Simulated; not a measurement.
# SiNi: response to strain

Aim: deform SiNi (zz strain of -1 %) and compute stress, forces and field gradients with LAPW, PAW and all-electron datasets made for the crystal.

Method: DFT LDA, scalar-relativistic.

## (1) The system as given

It takes space group Pmmn (No. 59, orthorhombic). Conventional cell: a = 3.027 Å, b = 3.273 Å, c = 4.698 Å, α = 90.00°, β = 90.00°, γ = 90.00°. Si (site symmetry mm2) has 6 Ni at 2.34 to 2.40 Å and 4 Si at 2.68 Å as nearest neighbours. Ni (site symmetry mm2) has 6 Si at 2.34 to 2.40 Å and 4 Ni at 2.67 Å as nearest neighbours.

Structure file:

```
Si Ni
1.0
     3.02662    0.00000    0.00000
     0.00000    3.27350    0.00000
     0.00000    0.00000    4.69776
Si Ni
2 2
Direct
  0.50000 0.50000 0.84230
  0.00000 0.00000 0.15770
  0.50000 0.50000 0.34422
  0.00000 0.00000 0.65578
```

Atoms are numbered in the order of the input: Si1, Si2, Ni3, Ni4.

## (2) After the deformation

Space group Pmmn before, Pmmn after.

## (3) LAPW, all electrons

Contents of input.yaml:

```yaml
crystal:
  lattice:
    - [3.02662, 0.0, 0.0]
    - [0.0, 3.2735, 0.0]
    - [0.0, 0.0, 4.6507824]
  atoms:
    - { symbol: Si, position: [0.5, 0.5, 0.8423] }
    - { symbol: Si, position: [0.0, 0.0, 0.1577] }
    - { symbol: Ni, position: [0.5, 0.5, 0.34422], spin: 1.5 }
    - { symbol: Ni, position: [0.0, 0.0, 0.65578], spin: 1.5 }
magnetization:
  spin_polarized: true
kpoints:
  mp_grid: { grid: [11, 10, 7] }
  band_path:
    path:
      - [0.0, 0.0, 0.0]
      - [0.5, 0.0, 0.0]
      - [0.5, 0.5, 0.0]
      - [0.0, 0.5, 0.0]
      - [0.0, 0.0, 0.0]
      - [0.0, 0.0, 0.5]
      - [0.5, 0.0, 0.5]
      - [0.5, 0.5, 0.5]
      - [0.0, 0.5, 0.5]
    npoints: 5
scf:
  occupations: { method: fermi_dirac, width: 0.05 }
hamiltonian:
  xc: lda
  pseudopotentials: { kind: all_electron, lapw: { basis_error: 0.001 } }
output:
  forces: true
  stress: true
  eigenvalues: true
```

Run with:

```console
$ dft run input.yaml --threads 1 --pin off --max-ram 6144MiB --backend cpu --events-out ev --progress --plain --runs-dir out
```

Output, shortened:

```text
LAPW: plane waves up to 8.900 Å⁻¹, error target 1.0e-3 eV per atom; small_component_spin mean_spin; Si in spheres of 1.057 Å, 12 of its electrons in bands, Dirac shells []; Ni in spheres of 1.260 Å, 18 of its electrons in bands, Dirac shells []
[...]
Pseudopotentials: kind: all_electron
Pseudopotential: Si, LAPW, valence charge 12, Koelling and Harmon's equation, gaussian nucleus
Pseudopotential: Ni, LAPW, valence charge 18, Koelling and Harmon's equation, gaussian nucleus
Functional definition: SPW92
[...]
Crystal: 4 atoms, lattice volume = 46.078 Å³
Basis set: ecut = 301.81444165664936 eV, 541 PW (Γ), exchange–correlation at level 2
Bands: 38, of which v1, the nominal top of the filled ones, is band 30 counted from 1 (29 counted from 0)
Symmetry: 8 space group operations
Space group: Pmmn (ITA 59), of the structure as read, at distance tolerance 3.6e-5 Å
Magnetic group: BNS 59.405 (UNI 503), of the structure as read, at distance tolerance 3.6e-5 Å
k-points: 144 of 770
[...]
Starting moments: Σ|m| = 3 μB on 2 of 4 sites
[...]
SCF iter   1: F=—  HF=-98366.525307 eV  |F-HF|=—  |Δ(HF+E_count)|=         —  Δρ=6.15e-2 (↑3.94e-2 ↓6.15e-2)  dr2=1.29e0  dr2_m=9.45e-1  M=0.182 μB ∫|m|=0.337 μB  β_m=0.30  ethr=2.15e-3  ⟨swp⟩=2.0  Hψ=72175  notcnv=0
[...]
spin=Collinear: Kerker preconditioning applied to the charge; magnetization (m = ρ↑ − ρ↓) channel mixes plain (no charge-response kernel on spin).
[...]
the basis was enlarged: its passes take 755.8 KiB over the memory plan, 2 of 2 planned eigensolver slots
[...]
SCF iter  12: F=-98365.770569 eV  HF=-98365.770569 eV  |F-HF|=1.46e-11  |Δ(HF+E_count)|=  1.31e-10  Δρ=1.99e-7 (↑1.99e-7 ↓1.93e-7)  dr2=7.84e-11  dr2_m=1.24e-13  M=-0.000 μB ∫|m|=0.000 μB  ethr=2.70e-12 (applied; sched 2.30e-12)  ⟨swp⟩=2.0  Hψ=29460  notcnv=0
[...]
WARN: the starting moments were not kept: the SCF closed with an absolute magnetisation of 3.0e-7 μB, where they sum to 3 μB in size (2 sites). That is at most 0.1 of that sum. Measured as dr2_m measures the in/out step, that magnetisation stands 4.7e-15 eV from none, at or under the [...]
NSCF: frozen V_eff on 41 k-points
SCF converged after 12 iterations
Magnetization: -0.0000 μB (30.0000 up, 30.0000 down)
Absolute magnetization: 0.0000 μB (∫|ρ↑−ρ↓|)
Spin contamination: 0.0000 ħ² per cell (⟨S²⟩ above its minimum at these occupations)
Per-site moments (μB) at R_I (Å): [(-3.7533520291788136e-8, 1.0568912787022422), (-3.7533520291788136e-8, 1.0568912787022422), (-2.162989609644228e-8, 1.2595703845717883), (-2.162989609644228e-8, 1.2595703845717883)]
Free energy (F): -98365.770569 eV
[...]
E sigma→0 (E₀):  -98365.764857 eV
Entropy (-TS):   -0.011424 eV (-2.856 meV/atom)
Fermi energy:    16.701240 eV
[...]
--- Forces (eV/Å), atoms counted from 1 ---
  atom   1  Si     0.00000000     0.00000000    -0.14515467
  atom   2  Si     0.00000000     0.00000000     0.14515467
  atom   3  Ni     0.00000000     0.00000000    -0.12076615
  atom   4  Ni     0.00000000     0.00000000     0.12076615
[...]
--- Stress (GPa, compression-positive) ---
       -7.749003       0.000000       0.000000
        0.000000      -8.518755       0.000000
        0.000000       0.000000      -7.204290
  P = ⅓ Tr σ = -7.8240 GPa (-78.240 kbar)
--- Band table (eV; the first three rows and the last of 288) ---
[...]
```

It took 1.7 min on 1 thread of Intel Xeon 6975P-C (Granite Rapids), shared host; peak memory 1.3 GiB.

Read from it: pressure -7.82 GPa; no gap; largest force 0.145 eV/Å; the start moments died away.

## (4) PAW with frozen cores

Contents of input.yaml:

```yaml
crystal:
  lattice:
    - [3.02662, 0.0, 0.0]
    - [0.0, 3.2735, 0.0]
    - [0.0, 0.0, 4.6507824]
  atoms:
    - { symbol: Si, position: [0.5, 0.5, 0.8423] }
    - { symbol: Si, position: [0.0, 0.0, 0.1577] }
    - { symbol: Ni, position: [0.5, 0.5, 0.34422], spin: 1.5 }
    - { symbol: Ni, position: [0.0, 0.0, 0.65578], spin: 1.5 }
magnetization:
  spin_polarized: true
kpoints:
  mp_grid: { grid: [11, 10, 7] }
scf:
  occupations: { method: fermi_dirac, width: 0.05 }
hamiltonian:
  xc: lda
  pseudopotentials: { kind: paw }
output:
  forces: true
  stress: true
  eigenvalues: true
  efg: { contact_densities: true }
```

Run with:

```console
$ dft run input.yaml --threads 1 --pin off --max-ram 6144MiB --backend cpu --events-out ev --progress --plain --runs-dir out
```

Output:

```text
Engine: dft
Pseudopotentials: kind: paw
Pseudopotential: Si, paw, valence charge 4, recommended cutoff 420 eV (normal)
Pseudopotential: Ni, paw, valence charge 18, recommended cutoff 420 eV (normal)
Functional definition: SPW92
  exchange = slater_x
  correlation = pw_c
Crystal: 4 atoms, lattice volume = 46.078 Å³
Basis set: ecut = 420 eV, 907 PW (Γ)
Bands: 29, of which v1, the nominal top of the filled ones, is band 22 counted from 1 (21 counted from 0)
Symmetry: 8 space group operations
Space group: Pmmn (ITA 59), of the structure as read, at distance tolerance 3.6e-5 Å
Magnetic group: BNS 59.405 (UNI 503), of the structure as read, at distance tolerance 3.6e-5 Å
k-points: 144 of 770
Non-local potential: Si, projectors of the file, l = 0: 2, l = 1: 2, l = 2: 2
Non-local potential: Ni, projectors of the file, l = 0: 3, l = 1: 2, l = 2: 3, l = 3: 1
PAW form: soft (Blöchl's): semilocal exchange-correlation on the pseudo side does not see the compensation charge
PAW frozen core: Si, regenerated for the run's functional, and the local potential with it (the file was generated under x = pbe(κ = 0.804, μ = 0.2195149727645171), c = pbe(β = 0.06672455060314922))
PAW frozen core: Ni, regenerated for the run's functional, and the local potential with it (the file was generated under x = pbe(κ = 0.804, μ = 0.2195149727645171), c = pbe(β = 0.06672455060314922))
PAW one-centre angular grid: Si, 110 points (default); XC on 64 Gauss nodes
PAW one-centre angular grid: Ni, 590 points (default); XC on 64 Gauss nodes
Initial density: superposition of atomic densities (chi_scale 0.1, normalization cell)
Starting moments: Σ|m| = 3 μB on 2 of 4 sites
Initial wavefunctions: pseudopotential atomic-orbital guess
Functional: x = slater, c = lda
SCF iter   1: F=—  HF=-12764.294057 eV  |F-HF|=—  |Δ(HF+E_count)|=         —  Δρ=1.76e-1 (↑1.76e-1 ↓1.04e-1)  dr2=1.97e0  dr2_m=8.04e0  M=0.067 μB ∫|m|=0.270 μB  β_m=0.30  ethr=3.10e-3  ⟨swp⟩=5.8  Hψ=33298  notcnv=0
Mixer restart at iter 1: flushing history
preconditioner: auto → Kerker (q_TF=auto, 2.707 Å⁻¹)  [metal: Δε(μ)=0.021 eV  Ē_g=8.288 eV  σ=0.050 eV  W_gap=0.10  n_scr=16 (ndim 8)  ℏωp=28.9 eV  f_vac=0.000  D(μ)=0.82/eV (n_scr^D=2)]
spin=Collinear: Kerker preconditioning applied to the charge; magnetization (m = ρ↑ − ρ↓) channel mixes plain (no charge-response kernel on spin).
SCF iter   2: F=—  HF=-12763.371787 eV  |F-HF|=—  |Δ(HF+E_count)|=   9.22e-1  Δρ=1.17e-1 (↑8.14e-2 ↓1.17e-1)  dr2=8.85e-1  dr2_m=4.04e0  M=0.089 μB ∫|m|=0.217 μB  β_m=0.52  ethr=3.10e-3  ⟨swp⟩=2.0  Hψ=14965  notcnv=0  defer=407
SCF iter   3: F=—  HF=-12765.796166 eV  |F-HF|=—  |Δ(HF+E_count)|=    2.42e0  Δρ=5.55e-2 (↑5.55e-2 ↓3.78e-2)  dr2=2.48e-1  dr2_m=8.64e-1  M=0.044 μB ∫|m|=0.117 μB  β_m=0.68  ethr=2.01e-3  ⟨swp⟩=3.0  Hψ=17276  notcnv=0  defer=408
SCF iter   4: F=—  HF=-12766.346907 eV  |F-HF|=—  |Δ(HF+E_count)|=   5.51e-1  Δρ=2.57e-2 (↑2.05e-2 ↓2.57e-2)  dr2=9.44e-1  dr2_m=3.06e-3  M=0.001 μB ∫|m|=0.019 μB  β_m=0.70  ethr=5.63e-4  ⟨swp⟩=2.5  Hψ=17241  notcnv=0  defer=427
SCF iter   5: F=—  HF=-12766.203362 eV  |F-HF|=—  |Δ(HF+E_count)|=   1.44e-1  Δρ=6.53e-3 (↑4.40e-3 ↓6.53e-3)  dr2=2.51e-2  dr2_m=6.61e-4  M=-0.003 μB ∫|m|=0.003 μB  β_m=0.85  ethr=5.63e-4  ⟨swp⟩=3.0  Hψ=15140  notcnv=0  defer=429
SCF iter   6: F=—  HF=-12766.215561 eV  |F-HF|=—  |Δ(HF+E_count)|=   1.22e-2  Δρ=1.08e-3 (↑1.08e-3 ↓7.55e-4)  dr2=1.47e-3  dr2_m=2.13e-4  M=0.001 μB ∫|m|=0.002 μB  β_m=0.92  ethr=5.70e-5  ⟨swp⟩=2.0  Hψ=14946  notcnv=0  defer=431
SCF iter   7: F=—  HF=-12766.215592 eV  |F-HF|=—  |Δ(HF+E_count)|=   3.05e-5  Δρ=5.84e-4 (↑5.84e-4 ↓3.41e-4)  dr2=2.55e-4  dr2_m=7.29e-6  M=0.000 μB ∫|m|=0.001 μB  β_m=0.96  ethr=3.34e-6  ⟨swp⟩=2.5  Hψ=11877  notcnv=0  defer=431
SCF iter   8: F=—  HF=-12766.215626 eV  |F-HF|=—  |Δ(HF+E_count)|=   3.40e-5  Δρ=1.26e-4 (↑1.26e-4 ↓8.44e-5)  dr2=1.44e-5  dr2_m=2.26e-7  M=0.000 μB ∫|m|=0.000 μB  β_m=0.97  ethr=5.80e-7  ⟨swp⟩=2.0  Hψ=11249  notcnv=0  defer=431
SCF iter   9: F=—  HF=-12766.215625 eV  |F-HF|=—  |Δ(HF+E_count)|=   9.27e-7  Δρ=3.03e-5 (↑2.39e-5 ↓3.03e-5)  dr2=1.26e-6  dr2_m=4.73e-9  M=-0.000 μB ∫|m|=0.000 μB  β_m=0.96  ethr=3.28e-8  ⟨swp⟩=2.0  Hψ=12114  notcnv=0  defer=431
SCF iter  10: F=—  HF=-12766.215625 eV  |F-HF|=—  |Δ(HF+E_count)|=   2.43e-8  Δρ=1.85e-5 (↑1.80e-5 ↓1.85e-5)  dr2=5.06e-7  dr2_m=3.38e-11  M=-0.000 μB ∫|m|=0.000 μB  β_m=0.98  ethr=2.87e-9  ⟨swp⟩=1.5  Hψ=9275  notcnv=0  defer=431
SCF iter  11: F=—  HF=-12766.215625 eV  |F-HF|=—  |Δ(HF+E_count)|=   4.02e-8  Δρ=4.96e-6 (↑4.96e-6 ↓4.57e-6)  dr2=3.02e-8  dr2_m=1.75e-11  M=-0.000 μB ∫|m|=0.000 μB  β_m=0.83  ethr=1.15e-9  ⟨swp⟩=1.7  Hψ=10603  notcnv=0  defer=431
SCF iter  12: F=-12766.215625 eV  HF=-12766.215625 eV  |F-HF|=1.10e-8  |Δ(HF+E_count)|=   3.51e-9  Δρ=2.86e-6 (↑2.80e-6 ↓2.86e-6)  dr2=1.17e-8  dr2_m=5.79e-13  M=0.000 μB ∫|m|=0.000 μB  ethr=6.87e-11  ⟨swp⟩=7.2  Hψ=34758  notcnv=0
SCF 1 converged in 12 iterations: F = -12766.215625 eV  dr2 = 1.17e-8
WARN: the starting moments were not kept: the SCF closed with an absolute magnetisation of 8.6e-7 μB, where they sum to 3 μB in size (2 sites). That is at most 0.1 of that sum. Measured as dr2_m measures the in/out step, that magnetisation stands 2.3e-13 eV from none, at or under the dr2_threshold of 1.0e-7 eV: it is no larger than a step whose dr2_m would equal this threshold. The system may hold no moment; this SCF shows only that its start led to no more than that. To try another start: raise the starting moments (crystal.atoms[].spin, magnetization.per_species, magnetization.initial_magnetization, or on a non-collinear deck that types none of these the spinor_matrix: blocks that start its atoms; where the total moment is fixed, keep their sum and leave initial_magnetization as it is; typed ones take the place of any that the run laid by itself, positive ones on a crystal's lanthanoids without a Hubbard term where scf.initial_density.shell_occupations: [] is typed) or, if the notice of its spin-set hold's release reads "site moments contracting" or "site moments show no strong build", lengthen the hold (scf.mixing.spin_hold: { on: { confirm: 4 } }). Each may lead to a state that holds a moment. A second SCF, from the converged charge density, with the starting moments and any scf.initial_density.shell_occupations laid on it anew, would have followed, and was not run: the deck does not ask for one (magnetization.retry_lost_moments is false, the default). To let it run, set magnetization.retry_lost_moments: true and run the deck again, where that key's refused combinations let it; where memory then withholds it, that run's warning says so.
SCF converged after 12 iterations
Magnetization: 0.0000 μB (22.0000 up, 22.0000 down)
Absolute magnetization: 0.0000 μB (∫|ρ↑−ρ↓|, with the PAW one-centre terms)
Spin contamination: 0.0000 ħ² per cell (⟨S²⟩ above its minimum at these occupations)
Per-site moments (μB) at R_I (Å): [(8.627164979781034e-8, 0.9555404503392), (8.62716498899145e-8, 0.9555404503392), (-1.532288691465946e-7, 0.9555404503392), (-1.5322886915624563e-7, 0.9555404503392)]
Free energy (F): -12766.215625 eV
Harris-Foulkes:  -12766.215625 eV  (|F-HF|=1.10e-8)
Internal energy: -12766.204179 eV  (E = F + TS)
E sigma→0 (E₀):  -12766.209902 eV
Entropy (-TS):   -0.011446 eV (-2.861 meV/atom)
Fermi energy:    15.559670 eV
--- Per-component energies (eV) ---
  E_band       = -612.128243
  E_kinetic    = 659.815129
  E_local      = -8926.433952  (includes V_loc(G=0)·N_el)
  E_nonlocal   = 1329.767698
  E_hartree    = 3853.271958
  E_xc         = -284.315021
  E_vxc        = -320.562985  (∫ρ·V_xc dr)
  E_paw        = -4100.546571  (= ΣΔE_a)
  E_vpaw       = -1061.272491  (= ΣTr[D̂ρ^β])
  E_aug_tail   = 0.000973  (compensation charges beyond the density's cutoff)
  E_ewald      = -5298.801294
  E_core_change = 1.036902  (= ΣΔE_core)
  E_smearing   = -0.011446  (= −TS)
  E_closure    = 0.000000  (closes the sum)
  Σ components = -12766.215625   (vs F -12766.215625, Δ=0.00e0)
--- Forces (eV/Å), atoms counted from 1 ---
  atom   1  Si     0.00000000     0.00000000    -0.14256473
  atom   2  Si     0.00000000     0.00000000     0.14256473
  atom   3  Ni     0.00000000     0.00000000    -0.12189351
  atom   4  Ni     0.00000000     0.00000000     0.12189351
  max |Σ_I F_I| component: 1.39e-17 eV/Å
--- Stress (GPa, compression-positive) ---
       -7.729803       0.000000       0.000000
        0.000000      -8.503627       0.000000
        0.000000       0.000000      -7.113152
  P = ⅓ Tr σ = -7.7822 GPa (-77.822 kbar)
--- PAW observables at the nuclei: V_zz in 10²¹ V/m², potentials from the cell's mean, atoms counted from 1 ---
  atom   1  Si V_zz =    -3.715452   η = 0.4399   by run symmetry: allowed
            electrostatic potential = -1366.892071 V   contact ρ = 12692.520132 e/Å³   contact ρ_s (e/Å³): all electrons +0.000001, valence +0.000001
  atom   2  Si V_zz =    -3.715452   η = 0.4399   by run symmetry: allowed
            electrostatic potential = -1366.892071 V   contact ρ = 12692.520132 e/Å³   contact ρ_s (e/Å³): all electrons +0.000001, valence +0.000001
  atom   3  Ni V_zz =    -0.858064   η = 0.4851   by run symmetry: allowed
            electrostatic potential = -3573.537253 V   contact ρ = 129696.371132 e/Å³   contact ρ_s (e/Å³): all electrons -0.000001, valence -0.000001
  atom   4  Ni V_zz =    -0.858064   η = 0.4851   by run symmetry: allowed
            electrostatic potential = -3573.537253 V   contact ρ = 129696.371132 e/Å³   contact ρ_s (e/Å³): all electrons -0.000001, valence -0.000001
--- Band table (eV; the first three rows and the last of 288) ---
  k-point 0 ↑: bands = ["-87.5735", "-87.5640", "-48.5387", "-48.5117", "-48.3998", "-48.3619", "-48.3266", "-48.2957", "1.7251", "7.5136", "9.1481", "11.4014", "11.9859", "12.5344", "12.6551", "12.8655", "12.9477", "12.9970", "13.2121", "13.5759", "13.5910", "14.4351", "16.2574", "18.5155", "20.7093", "20.9591", "22.3593", "23.2426", "23.7671"]
  k-point 1 ↑: bands = ["-87.5735", "-87.5639", "-48.5387", "-48.5118", "-48.3997", "-48.3619", "-48.3266", "-48.2957", "1.8395", "6.8615", "9.5160", "11.4431", "11.9476", "12.5347", "12.6635", "12.8299", "12.8987", "12.9610", "13.1349", "13.5667", "14.0887", "14.7670", "16.5016", "18.4290", "20.2861", "20.6738", "21.8140", "22.6342", "24.4811"]
  k-point 2 ↑: bands = ["-87.5734", "-87.5639", "-48.5386", "-48.5122", "-48.3997", "-48.3620", "-48.3266", "-48.2957", "2.1504", "5.8067", "9.9326", "11.5420", "11.8552", "12.5372", "12.6708", "12.6831", "12.8332", "12.8742", "12.9817", "13.5452", "15.5356", "15.5396", "17.1367", "18.2362", "19.0605", "20.5990", "20.7290", "21.5251", "24.8997"]
  k-point 143 ↓: bands = ["-87.5679", "-87.5679", "-48.5242", "-48.5242", "-48.3913", "-48.3913", "-48.3160", "-48.3160", "7.9841", "7.9841", "9.0606", "9.0606", "10.7501", "10.7501", "11.8878", "11.8878", "12.8015", "12.8015", "13.5454", "13.5454", "13.9931", "13.9931", "15.3476", "15.3476", "16.6205", "16.6205", "23.3869", "23.3869", "24.4463"]
```

Run time: 17 s. Hardware: 1 thread of Intel Xeon 6975P-C (Granite Rapids), shared host; peak memory 0.64 GiB.

Read from it: pressure -7.78 GPa; no gap; largest force 0.143 eV/Å; the start moments died away; Vzz Si1 -3.72 (η = 0.44), Ni3 -0.86 (η = 0.49) (10²¹ V/m²).

[end of part 1 of 2]
